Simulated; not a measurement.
# Ga: stress in a strained cell

Aim: deform Ga (equal xx and yy strain of +2 %) and compute stress, forces and field gradients with LAPW, PAW and all-electron datasets made for the crystal.

Method: DFT LDA, scalar-relativistic.

## (1) The starting structure

It takes space group Cmcm (No. 63, orthorhombic). The conventional cell has a = 2.900 Å, b = 8.130 Å, c = 3.170 Å, α = 90.00°, β = 90.00°, γ = 90.00°. Ga (site symmetry m2m) is surrounded by 8 Ga at 2.68 to 2.90 Å.

Coordinates:

```
Ga
1.0
     1.45000   -4.06500    0.00000
     1.45000    4.06500    0.00000
     0.00000    0.00000    3.17000
Ga
2
Direct
  0.86700 0.13300 0.25000
  0.13300 0.86700 0.75000
```

Atoms are numbered in the order of the input: Ga1, Ga2.

## (2) The deformed structure

Space group Cmcm before, Cmcm after.

## (3) LAPW, all electrons

Contents of input.yaml:

```yaml
crystal:
  lattice:
    - [1.479, -4.1463, 0.0]
    - [1.479, 4.1463, 0.0]
    - [0.0, 0.0, 3.17]
  atoms:
    - { symbol: Ga, position: [0.867, 0.133, 0.25] }
    - { symbol: Ga, position: [0.133, 0.867, 0.75] }
kpoints:
  mp_grid: { grid: [12, 12, 10] }
  band_path:
    path:
      - [0.0, 0.0, 0.0]
      - [-0.5, 0.5, 0.0]
      - [-0.2818093587, 0.7181906413, 0.0]
      - [0.2818093587, 0.2818093587, 0.0]
      - [0.0, 0.0, 0.0]
      - [0.0, 0.0, 0.5]
      - [0.2818093587, 0.2818093587, 0.5]
      - [-0.2818093587, 0.7181906413, 0.5]
      - [-0.5, 0.5, 0.5]
    npoints: 5
scf:
  occupations: { method: fermi_dirac, width: 0.08 }
hamiltonian:
  xc: lda
  pseudopotentials: { kind: all_electron, lapw: { basis_error: 0.001 } }
output:
  forces: true
  stress: true
  eigenvalues: true
```

Command:

```sh
$ dft run input.yaml --threads 1 --pin off --max-ram 3072MiB --backend cpu --events-out ev --progress --plain --runs-dir out
```

Output, shortened:

```text
LAPW: plane waves up to 8.097 Å⁻¹, error target 1.0e-3 eV per atom; small_component_spin mean_spin; Ga in spheres of 1.358 Å, 21 of its electrons in bands, Dirac shells []
[...]
Pseudopotentials: kind: all_electron
Pseudopotential: Ga, LAPW, valence charge 21, Koelling and Harmon's equation, gaussian nucleus
Functional definition: SPW92
[...]
Crystal: 2 atoms, lattice volume = 38.879 Å³
Basis set: ecut = 249.7622497348633 eV, 341 PW (Γ), FFT grids on a1+a2, a2, a3, exchange–correlation at level 2
Bands: 26, of which v1, the nominal top of the filled ones, is band 21 counted from 1 (20 counted from 0)
Symmetry: 8 space group operations
Space group: Cmcm (ITA 63), of the structure as read, at distance tolerance 3.4e-5 Å
k-points: 258 of 1440
[...]
SCF iter   1: F=—  HF=-105647.761961 eV  |F-HF|=—  |Δ(HF+E_count)|=         —  Δρ=1.14e-2  dr2=3.50e-2  ethr=8.29e-5  ⟨swp⟩=3.0  Hψ=45166  notcnv=0
[...]
SCF iter   8: F=-105647.685054 eV  HF=-105647.685054 eV  |F-HF|=4.21e-9  |Δ(HF+E_count)|=   8.65e-8  Δρ=7.07e-6  dr2=2.01e-8  ethr=9.03e-10  ⟨swp⟩=2.0  Hψ=18919  notcnv=0
[...]
NSCF: frozen V_eff on 41 k-points
SCF converged after 8 iterations
Free energy (F): -105647.685054 eV
[...]
E sigma→0 (E₀):  -105647.676101 eV
Entropy (-TS):   -0.017904 eV (-8.952 meV/atom)
Fermi energy:    10.963212 eV
[...]
--- Forces (eV/Å), atoms counted from 1 ---
  atom   1  Ga    -0.00000000     0.16245314     0.00000000
  atom   2  Ga     0.00000000    -0.16245314     0.00000000
[...]
--- Stress (GPa, compression-positive) ---
       -7.097505       0.000000       0.000000
        0.000000      -4.540400      -0.000000
        0.000000      -0.000000      -4.102895
  P = ⅓ Tr σ = -5.2469 GPa (-52.469 kbar)
--- Band table (eV; the first three rows and the last of 258) ---
  k-point 0: bands = ["-131.9142", "-131.9134", "-83.1443", "-83.1407", "-83.1367", "-83.1361", "-83.1269", "-83.1198", "-4.1874", "-4.1588", "-4.1002", "-4.0801", "-3.9212", "-3.9021", "-3.8768", "-3.8698", "-3.8621", "-3.7161", "0.0269", "8.7539", "9.1051", "14.1356", "17.8654", [...]
[...]
```

Run time: 58 s. Hardware: 1 thread of Arm Neoverse V1, shared host; peak memory 0.64 GiB.

This run gives: pressure -5.25 GPa; no gap; largest force 0.162 eV/Å.

## (4) PAW with frozen cores

Contents of input.yaml:

```yaml
crystal:
  lattice:
    - [1.479, -4.1463, 0.0]
    - [1.479, 4.1463, 0.0]
    - [0.0, 0.0, 3.17]
  atoms:
    - { symbol: Ga, position: [0.867, 0.133, 0.25] }
    - { symbol: Ga, position: [0.133, 0.867, 0.75] }
kpoints:
  mp_grid: { grid: [12, 12, 10] }
scf:
  occupations: { method: fermi_dirac, width: 0.08 }
hamiltonian:
  xc: lda
  pseudopotentials: { kind: paw }
output:
  forces: true
  stress: true
  eigenvalues: true
  efg: { contact_densities: true }
```

Command:

```sh
$ dft run input.yaml --threads 1 --pin off --max-ram 3072MiB --backend cpu --events-out ev --progress --plain --runs-dir out
```

Output, shortened:

```text
[...]
Pseudopotentials: kind: paw
Pseudopotential: Ga, paw, valence charge 13, recommended cutoff 420 eV (normal)
[... 1 set-up line as earlier in the session ...]
[...]
Crystal: 2 atoms, lattice volume = 38.879 Å³
Basis set: ecut = 420 eV, 767 PW (Γ)
Bands: 17, of which v1, the nominal top of the filled ones, is band 13 counted from 1 (12 counted from 0)
[... 2 set-up lines as earlier in the session ...]
k-points: 258 of 1440
[...]
SCF iter   1: F=—  HF=-7413.805184 eV  |F-HF|=—  |Δ(HF+E_count)|=         —  Δρ=5.74e-3  dr2=4.91e-3  ethr=1.77e-3  ⟨swp⟩=5.2  Hψ=20561  notcnv=0
[...]
SCF iter   7: F=-7413.802869 eV  HF=-7413.802869 eV  |F-HF|=1.48e-8  |Δ(HF+E_count)|=   5.20e-8  Δρ=6.69e-6  dr2=1.56e-8  ethr=3.85e-10  ⟨swp⟩=4.2  Hψ=15705  notcnv=0
[...]
  atom   1  Ga     0.00000000     0.16304208     0.00000000
  atom   2  Ga    -0.00000000    -0.16304208     0.00000000
[...]
--- Stress (GPa, compression-positive) ---
       -7.133310       0.000000       0.000000
        0.000000      -4.585823      -0.000000
        0.000000      -0.000000      -4.143385
  P = ⅓ Tr σ = -5.2875 GPa (-52.875 kbar)
--- PAW observables at the nuclei: V_zz in 10²¹ V/m², potentials from the cell's mean, atoms counted from 1 ---
  atom   1  Ga V_zz =    -2.741770   η = 0.0928   by run symmetry: allowed
            electrostatic potential = -4132.457743 V   contact ρ = 186494.700267 e/Å³
  atom   2  Ga V_zz =    -2.741770   η = 0.0928   by run symmetry: allowed
            electrostatic potential = -4132.457743 V   contact ρ = 186494.700267 e/Å³
--- Band table (eV; the first three rows and the last of 258) ---
  k-point 0: bands = ["-6.2049", "-6.1762", "-6.1177", "-6.0972", "-5.9388", "-5.9203", "-5.8945", "-5.8878", "-5.8803", "-5.7344", "-1.9719", "6.7509", "7.1065", "12.1335", "15.8609", "16.2667", "17.1779"]
[...]
```

It took 13 s on 1 thread of Arm Neoverse V1, shared host; peak memory 0.43 GiB.

In short: pressure -5.29 GPa; no gap; largest force 0.163 eV/Å; Vzz Ga1 -2.74 (η = 0.09) (10²¹ V/m²).

## (5) Datasets made for this crystal

Changes to input.yaml since step 4:

```diff
@@ -14,3 +14,3 @@
   xc: lda
-  pseudopotentials: { kind: paw }
+  pseudopotentials: { kind: all_electron, datasets: crystal }
 output:
```

Command:

```sh
$ dft run input.yaml --threads 1 --pin off --max-ram 3072MiB --backend cpu --events-out ev --progress --plain --runs-dir out
```

Output:

```text
hamiltonian.pseudopotentials.datasets: crystal makes datasets for this crystal and solves the spheres of its atoms anew in each pass: cutoff 240.0 eV, the density's 960.0 eV; for an error of 0.50 meV an atom under PBE, 1.0 meV for the cell; an energy difference from a run of another recipe may be off by several times the error for the cell, under r2SCAN by more, where some 0.1 meV an atom stays at smaller errors; Ga in spheres of 1.355 Å, 13 of its electrons in bands
Engine: dft
[... 1 set-up line as earlier in the session ...]
Pseudopotential: Ga, paw, valence charge 13, recommended cutoff 240 eV (normal), Koelling and Harmon's equation, gaussian nucleus
[... 1 set-up line as earlier in the session ...]
  exchange = slater_x
  correlation = pw_c
Crystal: 2 atoms, lattice volume = 38.879 Å³
Basis set: ecut = 240 eV, 337 PW (Γ)
Bands: 17, of which v1, the nominal top of the filled ones, is band 13 counted from 1 (12 counted from 0)
[... 2 set-up lines as earlier in the session ...]
k-points: 258 of 1440
Non-local potential: Ga, projectors of the file, l = 0: 1, l = 1: 1, l = 2: 2
PAW form: soft (Blöchl's): semilocal exchange-correlation on the pseudo side does not see the compensation charge
PAW one-centre angular grid: Ga, 590 points (default); XC on its mesh's 1913 points in the sphere
Initial density: superposition of atomic densities (neutral atoms: chi_scale 0, normalization atom)
Initial wavefunctions: pseudopotential atomic-orbital guess
Functional: x = slater, c = lda
iter 1 solved again at ethr=4.63e-4 eV; its pass at ethr=1.00e-1 eV (dr2=1.20e-1 eV) is discarded
SCF iter   1: F=—  HF=-105647.726741 eV  |F-HF|=—  |Δ(HF+E_count)|=         —  Δρ=1.68e-2  dr2=1.11e-1  ethr=4.63e-4  ⟨swp⟩=4.0  Hψ=22827  notcnv=0
preconditioner: auto → Kerker (q_TF=auto, 2.551 Å⁻¹)  [metal: Δε(μ)=0.013 eV  Ē_g=16.484 eV  σ=0.080 eV  W_gap=0.04  n_scr=12 (ndim 8)  ℏωp=30.4 eV  f_vac=0.000  D(μ)=0.83/eV (n_scr^D=2)]
SCF iter   2: F=—  HF=-105647.697347 eV  |F-HF|=—  |Δ(HF+E_count)|=   2.94e-2  Δρ=1.09e-2  dr2=4.74e-2  ethr=4.28e-4  ⟨swp⟩=2.0  Hψ=7838  notcnv=0  defer=4
iter 3 solved again at ethr=1.72e-5 eV; its pass at ethr=1.82e-4 eV (dr2=4.46e-3 eV) is discarded
SCF iter   3: F=—  HF=-105647.687322 eV  |F-HF|=—  |Δ(HF+E_count)|=   1.00e-2  Δρ=3.28e-3  dr2=4.47e-3  ethr=1.72e-5  ⟨swp⟩=2.0  Hψ=17702  notcnv=0  defer=1
SCF iter   4: F=—  HF=-105647.686075 eV  |F-HF|=—  |Δ(HF+E_count)|=   1.25e-3  Δρ=1.44e-3  dr2=8.72e-4  ethr=1.72e-5  ⟨swp⟩=3.0  Hψ=9441  notcnv=0  defer=1
SCF iter   5: F=—  HF=-105647.685768 eV  |F-HF|=—  |Δ(HF+E_count)|=   3.07e-4  Δρ=9.55e-4  dr2=3.97e-4  ethr=3.35e-6  ⟨swp⟩=2.0  Hψ=9473  notcnv=0
SCF iter   6: F=—  HF=-105647.685542 eV  |F-HF|=—  |Δ(HF+E_count)|=   2.27e-4  Δρ=1.22e-4  dr2=7.64e-6  ethr=1.53e-6  ⟨swp⟩=3.0  Hψ=11048  notcnv=0
SCF iter   7: F=—  HF=-105647.685538 eV  |F-HF|=—  |Δ(HF+E_count)|=   3.82e-6  Δρ=3.64e-5  dr2=7.56e-7  ethr=2.94e-8  ⟨swp⟩=3.0  Hψ=9096  notcnv=0
SCF iter   8: F=-105647.685538 eV  HF=-105647.685538 eV  |F-HF|=2.51e-8  |Δ(HF+E_count)|=   3.04e-7  Δρ=8.28e-6  dr2=3.37e-8  ethr=2.91e-9  ⟨swp⟩=3.0  Hψ=10796  notcnv=0
45 of the run's printed levels, from 14.87 eV on, may lie off, as they stand: their residual norms reach 0.057 eV (residual_norms_ev in the JSON report holds each one's)
SCF 1 converged in 8 iterations: F = -105647.685539 eV  dr2 = 3.37e-8
  Residual-converged pass: ⟨swp⟩=3.4  Hψ=8698  notcnv=0  max |occ|·‖R‖ = 5.3e-6 eV (tolerance 5.3e-6 eV)  dr2=3.33e-8  dr2_onsite=2.82e-8  max |Δocc| = 2.0e-8
SCF converged after 8 iterations
Free energy (F): -105647.685539 eV
Harris-Foulkes:  -105647.685539 eV  (|F-HF|=2.51e-8)
Internal energy: -105647.667635 eV  (E = F + TS)
E sigma→0 (E₀):  -105647.676587 eV
Entropy (-TS):   -0.017904 eV (-8.952 meV/atom)
Past the cutoff: the bands carry plane waves up to 1.75 times it, of which those up to 1.5 times it add -0.000262 eV an atom, each by itself; the spheres take 0.000494 eV an atom off the energy for waves past 1.75 times it
By the cutoff:   a pressure is off by up to 0.009 GPa (1.2 times the spheres' own share and the shells' term, over an atom's volume, and 0.004 GPa: a bound that held against runs at twice the plane waves)
Past the cutoffs: a stress includes 0.0027 GPa for waves and charges beyond them, in addition to the slope of what the spheres take
In the spheres:  the bands' charges fall short by 3.4e-6 e at most (sound up to 1e-3)
Fermi energy:    10.963255 eV
--- Per-component energies (eV) ---
  The terms above E_closure are by the made datasets' own strengths, without shells solved beside the bands.
--- Forces (eV/Å), atoms counted from 1 ---
  atom   1  Ga     0.00000000     0.16245180     0.00000000
  atom   2  Ga    -0.00000000    -0.16245180     0.00000000
  max |Σ_I F_I| component: 2.78e-17 eV/Å
--- Stress (GPa, compression-positive) ---
       -7.099382       0.000000       0.000000
        0.000000      -4.540467      -0.000000
        0.000000      -0.000000      -4.103982
  P = ⅓ Tr σ = -5.2479 GPa (-52.479 kbar)
--- PAW observables at the nuclei: V_zz in 10²¹ V/m², potentials from the cell's mean, atoms counted from 1 ---
  atom   1  Ga V_zz =    -2.743858   η = 0.0885   by run symmetry: allowed
            electrostatic potential = -4129.036697 V   contact ρ = 186561.314861 e/Å³
  atom   2  Ga V_zz =    -2.743858   η = 0.0885   by run symmetry: allowed
            electrostatic potential = -4129.036697 V   contact ρ = 186561.314861 e/Å³
--- Band table (eV; the first three rows and the last of 258) ---
  k-point 0: bands = ["-4.1870", "-4.1589", "-4.0999", "-4.0802", "-3.9215", "-3.9015", "-3.8770", "-3.8699", "-3.8615", "-3.7162", "0.0270", "8.7538", "9.1052", "14.1357", "17.8654", "18.2699", "19.1811"]
  k-point 1: bands = ["-4.1700", "-4.1663", "-4.0984", "-4.0655", "-3.9371", "-3.9281", "-3.8686", "-3.8538", "-3.8490", "-3.7309", "0.1778", "8.9294", "9.1086", "12.7716", "18.4092", "19.3078", "19.6122"]
  k-point 2: bands = ["-4.1799", "-4.1195", "-4.0979", "-4.0337", "-3.9661", "-3.9632", "-3.8678", "-3.8284", "-3.8275", "-3.7690", "0.6327", "8.7316", "9.4501", "11.2278", "18.6037", "18.7173", "18.8149"]
  k-point 257: bands = ["-4.1323", "-4.1323", "-4.0445", "-4.0445", "-3.9420", "-3.9420", "-3.8724", "-3.8724", "-3.8261", "-3.8261", "5.4853", "5.4853", "6.9957", "6.9957", "20.0597", "20.0597", "21.7497"]
  guard bands above this table: 0 of the run's 17 bands, where the rule asks 2: the bands that hold charge and the lowest empty level above them stay in the table. A level can be missing at the table's top as with no guard band: raise scf.n_extra_bands
```

It took 26 s on 1 thread of Arm Neoverse V1, shared host; peak memory 0.54 GiB.

In short: pressure -5.25 GPa; largest force 0.162 eV/Å; Vzz Ga1 -2.74 (η = 0.09) (10²¹ V/m²).

## (6) Stress and forces compared

Stress (GPa, compression positive):

| method | xx | yy | zz | yz | xz | xy |
| --- | --- | --- | --- | --- | --- | --- |
| LAPW | -7.10 | -4.54 | -4.10 | 0.00 | 0.00 | 0.00 |
| PAW | -7.13 | -4.59 | -4.14 | 0.00 | 0.00 | 0.00 |
| crystal datasets | -7.10 | -4.54 | -4.10 | 0.00 | 0.00 | 0.00 |

Forces (eV/Å):

| atom | LAPW x | LAPW y | LAPW z | PAW x | PAW y | PAW z | crystal datasets x | crystal datasets y | crystal datasets z |
| --- | --- | --- | --- | --- | --- | --- | --- | --- | --- |
| Ga1 | 0.000 | 0.162 | 0.000 | 0.000 | 0.163 | 0.000 | 0.000 | 0.162 | 0.000 |
| Ga2 | 0.000 | -0.162 | 0.000 | 0.000 | -0.163 | 0.000 | 0.000 | -0.162 | 0.000 |

```
          method  pressure (GPa)  largest force (eV/Å)  Vzz Ga1 (10²¹ V/m²)  SCF cycles, all passes
            LAPW           -5.25                 0.162                    –                       8
             PAW           -5.29                 0.163                -2.74                       7
crystal datasets           -5.25                 0.162                -2.74                       8
```

## (7) Results

```
                                 quantity                                              value
                                 pressure  LAPW -5.25, PAW -5.29, crystal datasets -5.25 GPa
largest shear or deviatoric stress (LAPW)                                           1.85 GPa
```

What this shows: The largest part of the stress beyond the pressure is 1.85 GPa in size, in the xx component; the atoms are carried along and not relaxed. No run of the undeformed cell stands beside it, so the pressure holds what the given cell had before the change. PAW: stress within 0.05 GPa of LAPW, forces within 1 meV/Å. Crystal datasets: stress within 0.01 GPa of LAPW, forces within 1 meV/Å.
